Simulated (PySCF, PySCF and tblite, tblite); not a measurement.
# C₉H₁₂O: conformers and averaged spectra, part 2 of 2

PySCF and tblite. Atoms count from 0. The steps go on from the part before.

### 7 Shieldings, conformer 2: PBE0/pcSseg-1 in chloroform

Job settings and geometry (Å):

```
{"job": {"xc": "PBE0", "basis": "pcSseg-1", "solvent": "chloroform", "kind": "nmr", "pop": false}, "charge": 0, "multiplicity": 1}
C     -1.981264     0.271666    -1.588719
C     -1.966726     0.216943    -0.067983
C     -1.845281     1.570604     0.617266
O     -1.053314    -0.747578     0.441573
C      0.288447    -0.678967     0.323220
C      0.984419    -1.748624     0.910172
C      2.370498    -1.804576     0.861995
C      3.100431    -0.795624     0.229357
C      2.413873     0.264697    -0.351538
C      1.019404     0.333291    -0.312534
H     -2.854490     0.849165    -1.927885
H     -1.083622     0.739832    -2.015868
H     -2.063143    -0.744820    -2.000600
H     -2.933049    -0.210722     0.244001
H     -0.943567     2.125716     0.326100
H     -2.718283     2.190601     0.363135
H     -1.825634     1.439220     1.708869
H      0.398119    -2.527876     1.401644
H      2.888438    -2.648145     1.324271
H      4.190888    -0.838233     0.191453
H      2.966055     1.064424    -0.850888
H      0.519888     1.179237    -0.780365
```

The log of the run:

```text
coarse grid: 18304 points
cycle   1  E = -424.6996221928  dE =  1.466e+00  |g| = 5.954e-01  |ddm| = 4.322e+00
cycle   2  E = -424.6786849860  dE =  2.094e-02  |g| = 7.102e-01  |ddm| = 1.125e+00
cycle   3  E = -424.7752597353  dE = -9.657e-02  |g| = 1.070e-01  |ddm| = 6.119e-01
cycle   4  E = -424.7772812787  dE = -2.022e-03  |g| = 3.450e-02  |ddm| = 9.829e-02
cycle   5  E = -424.7775320695  dE = -2.508e-04  |g| = 7.117e-03  |ddm| = 3.427e-02
cycle   6  E = -424.7775415233  dE = -9.454e-06  |g| = 3.305e-03  |ddm| = 9.356e-03
cycle   7  E = -424.7775441693  dE = -2.646e-06  |g| = 6.354e-04  |ddm| = 3.476e-03
final grid: 176544 points
cycle   8  E = -424.8482159119  dE = -4.996e-05  |g| = 1.213e-02  |ddm| = 5.279e-02
cycle   9  E = -424.8481873912  dE =  2.852e-05  |g| = 1.758e-02  |ddm| = 2.151e-02
cycle  10  E = -424.8482463999  dE = -5.901e-05  |g| = 1.946e-03  |ddm| = 1.327e-02
cycle  11  E = -424.8482472137  dE = -8.138e-07  |g| = 2.256e-04  |ddm| = 2.026e-03
cycle  12  E = -424.8482472223  dE = -8.594e-09  |g| = 1.219e-04  |ddm| = 3.417e-04
cycle  13  E = -424.8482472260  dE = -3.706e-09  |g| = 3.823e-05  |ddm| = 1.413e-04
cycle  14  E = -424.8482472263  dE = -3.604e-10  |g| = 1.098e-05  |ddm| = 4.024e-05
converged SCF energy = -424.8482472263

GIAO shielding tensors (ppm)
atom      isotropic    diamagn.    paramagn.     s11        s22        s33       span
  0 C      164.964     249.647     -84.683    146.599    163.420    184.874     38.274
  1 C      111.762     241.631    -129.869     80.830     95.646    158.811     77.982
  2 C      164.932     249.878     -84.947    146.597    163.398    184.801     38.204
  3 O      185.424     402.161    -216.738    119.499    180.685    256.087    136.588
  4 C       22.462     253.684    -231.221    -67.541     19.414    115.515    183.056
  5 C       60.282     253.193    -192.912    -30.695     51.009    160.531    191.226
  6 C       48.723     253.498    -204.775    -62.358     34.777    173.749    236.107
  7 C       60.841     254.764    -193.923    -44.757     49.808    177.472    222.229
  8 C       50.181     252.583    -202.401    -60.708     37.107    174.144    234.852
  9 C       66.104     259.242    -193.138    -16.601     46.001    168.911    185.511
 10 H       30.125      28.515       1.610     26.232     27.410     36.732     10.500
 11 H       29.088      31.663      -2.575     23.824     30.169     33.272      9.448
 12 H       29.849      30.007      -0.158     25.933     27.683     35.932      9.998
 13 H       26.729      30.194      -3.466     23.187     25.945     31.054      7.866
 14 H       29.095      31.857      -2.763     23.824     30.168     33.292      9.467
 15 H       30.119      28.658       1.461     26.236     27.392     36.730     10.494
 16 H       29.857      30.256      -0.399     25.950     27.707     35.913      9.963
 17 H       24.214      31.783      -7.569     20.294     23.828     28.522      8.228
 18 H       23.761      28.666      -4.905     20.375     24.520     26.388      6.013
 19 H       24.221      28.785      -4.564     20.955     25.405     26.304      5.348
 20 H       23.844      30.400      -6.557     20.286     24.150     27.096      6.809
 21 H       24.104      35.044     -10.940     19.049     23.046     30.217     11.169
```

It took 60 s on 1 thread of Arm Neoverse V1, shared host; peak memory 1.3 GiB.

In short: HOMO -6.39 eV, LUMO -0.21 eV; dipole 2.12 D.

### 8 Single-point energy, conformer 2: CAM-B3LYP/def2-SVPD in chloroform

The job, as its differences from that of step 7:

```diff
@@ -1,2 +1,2 @@
-{"job": {"xc": "PBE0", "basis": "pcSseg-1", "solvent": "chloroform", "kind": "nmr", "pop": false}, "charge": 0, "multiplicity": 1}
+{"job": {"xc": "CAM-B3LYP", "basis": "def2-SVPD", "solvent": "chloroform", "kind": "sp"}, "charge": 0, "multiplicity": 1}
 C     -1.981264     0.271666    -1.588719
```

The log of the run:

```text
coarse grid: 18304 points
cycle   1  E = -424.7210088397  dE =  1.692e+00  |g| = 5.686e-01  |ddm| = 2.289e+01
cycle   2  E = -424.7259082861  dE = -4.899e-03  |g| = 6.072e-01  |ddm| = 3.965e+00
cycle   3  E = -424.7913021146  dE = -6.539e-02  |g| = 8.683e-02  |ddm| = 1.200e+00
cycle   4  E = -424.7925336052  dE = -1.231e-03  |g| = 3.772e-02  |ddm| = 4.071e-01
cycle   5  E = -424.7928600737  dE = -3.265e-04  |g| = 6.397e-03  |ddm| = 2.078e-01
cycle   6  E = -424.7928689799  dE = -8.906e-06  |g| = 2.441e-03  |ddm| = 3.394e-02
final grid: 176544 points
cycle   7  E = -424.8856066167  dE = -5.333e-05  |g| = 4.871e-03  |ddm| = 2.253e-01
cycle   8  E = -424.8856047605  dE =  1.856e-06  |g| = 5.809e-03  |ddm| = 3.767e-02
cycle   9  E = -424.8856125187  dE = -7.758e-06  |g| = 5.728e-04  |ddm| = 1.764e-02
cycle  10  E = -424.8856125831  dE = -6.436e-08  |g| = 2.164e-04  |ddm| = 2.595e-03
cycle  11  E = -424.8856125934  dE = -1.033e-08  |g| = 5.821e-05  |ddm| = 1.087e-03
cycle  12  E = -424.8856125942  dE = -7.859e-10  |g| = 1.572e-05  |ddm| = 2.772e-04
converged SCF energy = -424.8856125942
```

Run time: 47 s. Hardware: 1 thread of Arm Neoverse V1, shared host; peak memory 1.5 GiB.

Key values: HOMO -7.57 eV, LUMO 0.85 eV; dipole 2.07 D.

### 9 Couplings, conformer 1: B3LYP/pcSseg-1+pcJ-1

Job settings and geometry (Å):

```
{"job": {"xc": "B3LYP", "basis": {"default": "pcSseg-1", "H": "pcJ-1"}, "nuclei": ["H", "F", "P", "Si", "B"], "kind": "j"}, "charge": 0, "multiplicity": 1}
C     -2.570673    -0.342310     1.733398
C     -1.633444     0.140981     0.646351
C     -2.261677     0.084416    -0.736075
O     -0.488580    -0.696827     0.713071
C      0.685307    -0.310805     0.172138
C      0.930891     0.940659    -0.407209
C      2.197193     1.229920    -0.919556
C      3.224244     0.293254    -0.867982
C      2.974698    -0.953391    -0.288457
C      1.720711    -1.255539     0.224938
H     -2.858627    -1.388695     1.548919
H     -2.080651    -0.288471     2.716218
H     -3.482795     0.271667     1.759294
H     -1.332371     1.179782     0.877884
H     -1.552509     0.394878    -1.516450
H     -2.584767    -0.943826    -0.959102
H     -3.140495     0.744191    -0.789303
H      0.148105     1.696738    -0.465385
H      2.373465     2.210325    -1.369539
H      4.210048     0.528679    -1.274219
H      3.769540    -1.701929    -0.236061
H      1.508170    -2.223658     0.682675
```

The log of the run:

```text
coarse grid: 18304 points
cycle   1  E = -425.1846229939  dE =  1.373e+00  |g| = 6.964e-01  |ddm| = 4.069e+00
cycle   2  E = -425.1122143281  dE =  7.241e-02  |g| = 9.391e-01  |ddm| = 1.534e+00
cycle   3  E = -425.2869061478  dE = -1.747e-01  |g| = 1.540e-01  |ddm| = 1.002e+00
cycle   4  E = -425.2912621235  dE = -4.356e-03  |g| = 4.313e-02  |ddm| = 1.512e-01
cycle   5  E = -425.2916254272  dE = -3.633e-04  |g| = 1.459e-02  |ddm| = 4.595e-02
cycle   6  E = -425.2916716321  dE = -4.620e-05  |g| = 6.192e-03  |ddm| = 1.966e-02
cycle   7  E = -425.2916820141  dE = -1.038e-05  |g| = 1.302e-03  |ddm| = 6.824e-03
cycle   8  E = -425.2916824406  dE = -4.265e-07  |g| = 2.257e-04  |ddm| = 1.201e-03
final grid: 176544 points
cycle   9  E = -425.3834830990  dE = -6.745e-05  |g| = 8.013e-03  |ddm| = 4.389e-02
cycle  10  E = -425.3834711560  dE =  1.194e-05  |g| = 1.112e-02  |ddm| = 1.371e-02
cycle  11  E = -425.3834975254  dE = -2.637e-05  |g| = 1.931e-03  |ddm| = 8.941e-03
cycle  12  E = -425.3834982946  dE = -7.692e-07  |g| = 2.949e-04  |ddm| = 2.226e-03
cycle  13  E = -425.3834983097  dE = -1.510e-08  |g| = 1.760e-04  |ddm| = 4.812e-04
cycle  14  E = -425.3834983179  dE = -8.193e-09  |g| = 4.095e-05  |ddm| = 1.840e-04
cycle  15  E = -425.3834983183  dE = -3.791e-10  |g| = 1.172e-05  |ddm| = 4.232e-05
converged SCF energy = -425.3834983183

Indirect spin-spin couplings (Hz)
  i      j    bonds     total        FC       PSO       DSO        SD
 10 H   11 H    2    -13.532   -13.443     2.212    -2.301         -
 10 H   12 H    2    -14.125   -14.024     2.288    -2.388         -
 10 H   13 H    3     13.541    13.941     2.248    -2.648         -
 10 H   14 H    4     -0.525    -0.300     1.225    -1.450         -
 10 H   16 H    4     -0.363    -0.223     0.466    -0.606         -
 11 H   12 H    2    -14.075   -13.956     2.349    -2.467         -
 11 H   13 H    3      4.669     4.694     0.001    -0.026         -
 11 H   14 H    4      3.709     3.954     1.518    -1.763         -
 11 H   15 H    4     -0.473    -0.246     1.308    -1.536         -
 12 H   13 H    3      2.425     2.464     0.124    -0.163         -
 12 H   14 H    4      0.177     0.398     1.243    -1.464         -
 12 H   15 H    4     -0.340    -0.224     0.352    -0.468         -
 12 H   16 H    4      0.721     0.582    -1.012     1.151         -
 13 H   14 H    3      3.900     3.944     0.055    -0.099         -
 13 H   15 H    3     13.374    13.763     2.215    -2.605         -
 13 H   16 H    3      2.304     2.311     0.074    -0.081         -
 13 H   17 H    5     -0.337    -0.958    -3.054     3.675         -
 13 H   19 H    7     -0.211    -0.065     0.596    -0.743         -
 13 H   20 H    6     -0.198    -0.024     0.769    -0.943         -
 13 H   21 H    5     -0.227    -0.037     0.988    -1.179         -
 14 H   15 H    2    -13.861   -13.810     2.050    -2.102         -
 14 H   16 H    2    -14.564   -14.502     2.180    -2.242         -
 14 H   17 H    6      0.372    -0.059    -2.144     2.575         -
 15 H   16 H    2    -14.343   -14.256     2.233    -2.320         -
 16 H   17 H    6      0.234     0.182    -0.273     0.324         -
 17 H   18 H    3      9.333     9.513    -0.135    -0.045         -
 17 H   19 H    4      0.507     0.807     1.383    -1.682         -
 17 H   20 H    5      0.192     0.515     1.418    -1.741         -
 17 H   21 H    4      2.367     2.686     1.553    -1.872         -
 18 H   19 H    3      8.250     8.489     0.173    -0.411         -
 18 H   20 H    4      1.234     1.552     1.499    -1.818         -
 18 H   21 H    5      0.195     0.518     1.467    -1.790         -
 19 H   20 H    3      8.048     8.275     0.200    -0.427         -
 19 H   21 H    4      0.690     1.003     1.451    -1.764         -
 20 H   21 H    3      9.281     9.499     0.095    -0.313         -
```

It took 1.8 min on 1 thread of Arm Neoverse V1, shared host; peak memory 1.4 GiB.

In short: HOMO -6.09 eV, LUMO -0.31 eV; dipole 1.48 D.

### 10 Couplings, conformer 2: B3LYP/pcSseg-1+pcJ-1

Job settings and geometry (Å):

```
{"job": {"xc": "B3LYP", "basis": {"default": "pcSseg-1", "H": "pcJ-1"}, "nuclei": ["H", "F", "P", "Si", "B"], "kind": "j"}, "charge": 0, "multiplicity": 1}
C     -1.981264     0.271666    -1.588719
C     -1.966726     0.216943    -0.067983
C     -1.845281     1.570604     0.617266
O     -1.053314    -0.747578     0.441573
C      0.288447    -0.678967     0.323220
C      0.984419    -1.748624     0.910172
C      2.370498    -1.804576     0.861995
C      3.100431    -0.795624     0.229357
C      2.413873     0.264697    -0.351538
C      1.019404     0.333291    -0.312534
H     -2.854490     0.849165    -1.927885
H     -1.083622     0.739832    -2.015868
H     -2.063143    -0.744820    -2.000600
H     -2.933049    -0.210722     0.244001
H     -0.943567     2.125716     0.326100
H     -2.718283     2.190601     0.363135
H     -1.825634     1.439220     1.708869
H      0.398119    -2.527876     1.401644
H      2.888438    -2.648145     1.324271
H      4.190888    -0.838233     0.191453
H      2.966055     1.064424    -0.850888
H      0.519888     1.179237    -0.780365
```

The log of the run:

```text
coarse grid: 18304 points
cycle   1  E = -425.1786169365  dE =  1.366e+00  |g| = 6.950e-01  |ddm| = 4.076e+00
cycle   2  E = -425.1173940650  dE =  6.122e-02  |g| = 9.103e-01  |ddm| = 1.446e+00
cycle   3  E = -425.2803455013  dE = -1.630e-01  |g| = 1.497e-01  |ddm| = 9.121e-01
cycle   4  E = -425.2843693508  dE = -4.024e-03  |g| = 4.301e-02  |ddm| = 1.432e-01
cycle   5  E = -425.2847377472  dE = -3.684e-04  |g| = 1.340e-02  |ddm| = 4.695e-02
cycle   6  E = -425.2847741709  dE = -3.642e-05  |g| = 6.567e-03  |ddm| = 1.899e-02
cycle   7  E = -425.2847859124  dE = -1.174e-05  |g| = 1.129e-03  |ddm| = 7.126e-03
cycle   8  E = -425.2847862323  dE = -3.198e-07  |g| = 2.442e-04  |ddm| = 1.141e-03
final grid: 176544 points
cycle   9  E = -425.3766390269  dE = -6.468e-05  |g| = 7.764e-03  |ddm| = 4.283e-02
cycle  10  E = -425.3766275681  dE =  1.146e-05  |g| = 1.082e-02  |ddm| = 1.356e-02
cycle  11  E = -425.3766526047  dE = -2.504e-05  |g| = 1.798e-03  |ddm| = 8.607e-03
cycle  12  E = -425.3766532608  dE = -6.561e-07  |g| = 2.814e-04  |ddm| = 2.038e-03
cycle  13  E = -425.3766532733  dE = -1.244e-08  |g| = 1.732e-04  |ddm| = 4.476e-04
cycle  14  E = -425.3766532811  dE = -7.804e-09  |g| = 4.096e-05  |ddm| = 1.875e-04
cycle  15  E = -425.3766532815  dE = -4.043e-10  |g| = 1.192e-05  |ddm| = 4.447e-05
converged SCF energy = -425.3766532815

Indirect spin-spin couplings (Hz)
  i      j    bonds     total        FC       PSO       DSO        SD
 10 H   11 H    2    -14.693   -14.641     2.140    -2.192         -
 10 H   12 H    2    -15.216   -15.119     2.251    -2.348         -
 10 H   13 H    3      4.146     4.159    -0.038     0.026         -
 10 H   14 H    4     -0.331    -0.218     0.372    -0.485         -
 10 H   15 H    4      0.592     0.457    -0.968     1.103         -
 10 H   16 H    4      0.208     0.426     1.247    -1.465         -
 10 H   21 H    6      0.385     0.405     0.140    -0.159         -
 11 H   12 H    2    -13.596   -13.542     2.057    -2.111         -
 11 H   13 H    3     15.577    15.976     2.211    -2.611         -
 11 H   14 H    4     -0.164    -0.317    -1.060     1.212         -
 11 H   15 H    4     -0.335    -0.218     0.392    -0.509         -
 11 H   16 H    4     -0.589    -0.364     1.248    -1.472         -
 11 H   17 H    6     -0.153    -0.006     0.696    -0.843         -
 11 H   21 H    6      0.224    -0.437    -3.165     3.826         -
 12 H   13 H    3      4.129     4.177     0.096    -0.144         -
 12 H   14 H    4     -0.582    -0.358     1.252    -1.476         -
 12 H   15 H    4      0.182     0.401     1.242    -1.460         -
 12 H   16 H    4      3.298     3.539     1.493    -1.734         -
 12 H   21 H    6     -0.168    -0.131     0.126    -0.164         -
 13 H   14 H    3     15.543    15.942     2.211    -2.610         -
 13 H   15 H    3      4.247     4.257    -0.053     0.043         -
 13 H   16 H    3      4.029     4.080     0.106    -0.156         -
 13 H   19 H    7     -0.169     0.006     0.809    -0.983         -
 13 H   20 H    6     -0.161     0.019     0.914    -1.094         -
 14 H   15 H    2    -14.654   -14.602     2.145    -2.197         -
 14 H   16 H    2    -13.609   -13.555     2.058    -2.112         -
 14 H   17 H    6     -0.154    -0.006     0.700    -0.848         -
 14 H   21 H    6      0.223    -0.442    -3.186     3.852         -
 15 H   16 H    2    -15.226   -15.130     2.252    -2.349         -
 15 H   21 H    6      0.394     0.414     0.151    -0.171         -
 16 H   21 H    6     -0.165    -0.130     0.111    -0.147         -
 17 H   18 H    3      9.286     9.503     0.089    -0.306         -
 17 H   19 H    4      0.695     1.009     1.449    -1.763         -
 17 H   20 H    5      0.177     0.499     1.467    -1.790         -
 17 H   21 H    4      2.370     2.683     1.536    -1.849         -
 18 H   19 H    3      8.050     8.277     0.204    -0.431         -
 18 H   20 H    4      1.268     1.586     1.499    -1.817         -
 18 H   21 H    5      0.216     0.536     1.400    -1.720         -
 19 H   20 H    3      8.257     8.495     0.166    -0.404         -
 19 H   21 H    4      0.497     0.789     1.360    -1.652         -
 20 H   21 H    3      9.395     9.557    -0.194     0.033         -
```

It took 3.8 min on 1 thread of Arm Neoverse V1, shared host; peak memory 1.4 GiB.

This run: HOMO -6.04 eV, LUMO -0.26 eV; dipole 1.67 D.

### 11 Averages: properties at PBE0/pcSseg-1 in chloroform

Job settings and geometry (Å):

```
{"job": {"study": "conf", "smiles": "CC(C)Oc1ccccc1", "search": {"seed": 9531, "n_embed": 90, "ff_keep": 18, "window": 3.0, "nmax": 6, "temps": [150, 200, 250, 298.15, 400], "t_ref": 298.15, "order": 0.0005, "geom": true}, "level": {"nmr": {"xc": "PBE0", "basis": "pcSseg-1", "solvent": "chloroform"}, "sp": {"xc": "CAM-B3LYP", "basis": "def2-SVPD", "solvent": "chloroform"}, "j": {"xc": "B3LYP", "basis": {"default": "pcSseg-1", "H": "pcJ-1"}, "nuclei": ["H", "F", "P", "Si", "B"], "top": 4}}, "kind": "conf"}, "charge": 0, "multiplicity": 1}
C     -2.570673    -0.342310     1.733398
C     -1.633444     0.140981     0.646351
C     -2.261677     0.084416    -0.736075
O     -0.488580    -0.696827     0.713071
C      0.685307    -0.310805     0.172138
C      0.930891     0.940659    -0.407209
C      2.197193     1.229920    -0.919556
C      3.224244     0.293254    -0.867982
C      2.974698    -0.953391    -0.288457
C      1.720711    -1.255539     0.224938
H     -2.858627    -1.388695     1.548919
H     -2.080651    -0.288471     2.716218
H     -3.482795     0.271667     1.759294
H     -1.332371     1.179782     0.877884
H     -1.552509     0.394878    -1.516450
H     -2.584767    -0.943826    -0.959102
H     -3.140495     0.744191    -0.789303
H      0.148105     1.696738    -0.465385
H      2.373465     2.210325    -1.369539
H      4.210048     0.528679    -1.274219
H      3.769540    -1.701929    -0.236061
H      1.508170    -2.223658     0.682675
```

The log of the run:

```text
conformer  sym    E(xTB)   E(DFT)   G(298.15 K)  weight  dipole/D
    1     C1      0.000    0.000    0.000   0.9990    1.893
    2     Cs      2.455    3.838    4.069   0.0010    2.068

mean shielding (ppm) by class
class atoms           150 K      200 K      250 K   298.15 K      400 K
  0 C  0,2          162.751    162.751    162.752    162.754    162.763
  1 C  1            116.879    116.878    116.877    116.873    116.851
  2 O  3            181.018    181.018    181.019    181.022    181.041
  3 C  4             21.679     21.679     21.679      21.68     21.683
  4 C  5,9           65.841     65.841      65.84     65.838     65.827
  5 C  6,8           48.964     48.964     48.964     48.965     48.967
  6 C  7             60.238     60.238     60.238     60.238     60.241
  7 H  10,11,12       29.93      29.93      29.93      29.93     29.929
  8 H  13            26.905     26.905     26.905     26.905     26.904
  9 H  17,21         24.233     24.233     24.233     24.233     24.232
 10 H  18,20         23.731     23.731     23.731     23.731     23.732
 11 H  19            24.172     24.172     24.172     24.172     24.173
```

The search (ETKDG and KDG, MMFF94s, GFN2-xTB) embedded 90 structures, kept 3 distinct ones after the force field and 3 after xTB; 2 were carried on (window 3.0 kcal/mol at the search's own energies). Energies: CAM-B3LYP/def2-SVPD in chloroform with D3(BJ).

Conformer by conformer (298 K):

```tsv
no.	group	mirror pair	ΔE xTB	ΔE DFT	ΔG	weight (%)	μ (D)	C0–C1–O3–C4 (°)	C1–O3–C4–C5 (°)	A, B, C (GHz)
1	C1	yes	0.00	0.00	0.00	99.9	1.89	-160	5	3.31, 0.77, 0.68
2	Cs	no	2.46	3.84	4.07	0.1	2.07	66	180	2.92, 0.83, 0.76
```

Energies in kcal/mol. ΔG holds xTB vibrations and rotation, symmetry numbers and mirror pairs.

Weights (%) by temperature:

```tsv
no.	150 K	200 K	250 K	298 K	400 K
1	100.0	100.0	100.0	99.9	99.5
2	0.0	0.0	0.0	0.1	0.5
```

Other ways of weighting, at the same temperature:

```tsv
scheme	1	2	mean μ (D)
DFT free energy	100	0	1.89
DFT energy, symmetry counted	100	0	1.89
DFT energy alone	100	0	1.89
xTB energy, symmetry counted	99	1	1.89
xTB free energy	99	1	1.90
lowest conformer only	100	0	1.89
equal weights	50	50	1.98
conformers found from three starts alone	100	0	1.89
```

Shifts against references run at the same level (13C TMS 185.2, 17O H2O 341.0, 1H TMS 31.25 ppm of shielding), by class of atoms, at 298 K:

```tsv
atoms	environment	no. 1	no. 2	average	measured
C4	aromatic carbon bearing oxygen	163.5	162.7	163.5	–
C6, C8	aromatic CH	136.2	135.7	136.2	–
C7	aromatic CH	124.9	124.3	124.9	–
C5, C9	aromatic CH	119.3	122.0	119.3	–
C1	sp3 CH bonded to O	68.3	73.4	68.3	–
C0, C2	methyl carbon	22.4	20.2	22.4	–
H18, H20	hydrogen on an aromatic CH	7.52	7.45	7.52	–
H19	hydrogen on an aromatic CH	7.07	7.03	7.07	–
H17, H21	hydrogen on an aromatic CH	7.01	7.09	7.01	–
H13	hydrogen on an sp3 CH bonded to O	4.34	4.52	4.34	4.51
H10, H11, H12 and 3 more	hydrogen on a methyl carbon	1.32	1.56	1.32	1.31
O3	ether oxygen	160.0	155.5	159.9	–
```

Measured: solution, not stated per compound (mostly CDCl3 or CCl4); Pretsch, Buehlmann, Badertscher, Structure Determination of Organic Compounds, 4th ed. (2009).

Couplings (Hz, B3LYP/pcSseg-1+pcJ-1; one pair named for each class, the eight largest averages at most for each number of bonds), from conformers that hold 100 % of the weight:

```tsv
pair	bonds	no. 1	no. 2	average
H10–H11	2	-14.1	-14.5	-14.1
H17–H18	3	9.3	9.3	9.3
H18–H19	3	8.2	8.2	8.2
H10–H13	3	6.7	8.0	6.7
H17–H21	4	2.4	2.4	2.4
H18–H20	4	1.2	1.3	1.2
H17–H19	4	0.6	0.6	0.6
```

Effective distances for nuclear Overhauser effects, ⟨r⁻⁶⟩^(−1/6) as a mean over all pairs of two classes, so longer than the nearest pair where a class holds remote atoms (Å): H13···H17 2.31; H18···H19 2.50; H10···H13 2.61; H17···H18 2.77; H10···H17 3.44.

### 12 What came out

The summary covers parts 1 to 2.

| quantity | value |
| --- | --- |
| conformers | 2; the first in weight is no. 1 (C1), 100 % at 298 K |
| root-mean-square dipole | 1.89 D |
| averaged 13C shifts (PBE0/pcSseg-1 in chloroform) | 163.5, 136.2, 124.9, 119.3, 68.3, 22.4 ppm |
| averaged 1H shifts (PBE0/pcSseg-1 in chloroform) | 7.52, 7.07, 7.01, 4.34, 1.32 ppm |

What this shows: At 298 K conformer 1 holds 100 % of the ensemble (100 % at 150 K, 99 % at 400 K). Against 2 measured 1H shifts the average misses by 0.09 ppm, the leading conformer alone by 0.09 ppm. Vibration is missing from the shifts, so part of that gap is not the functional's.
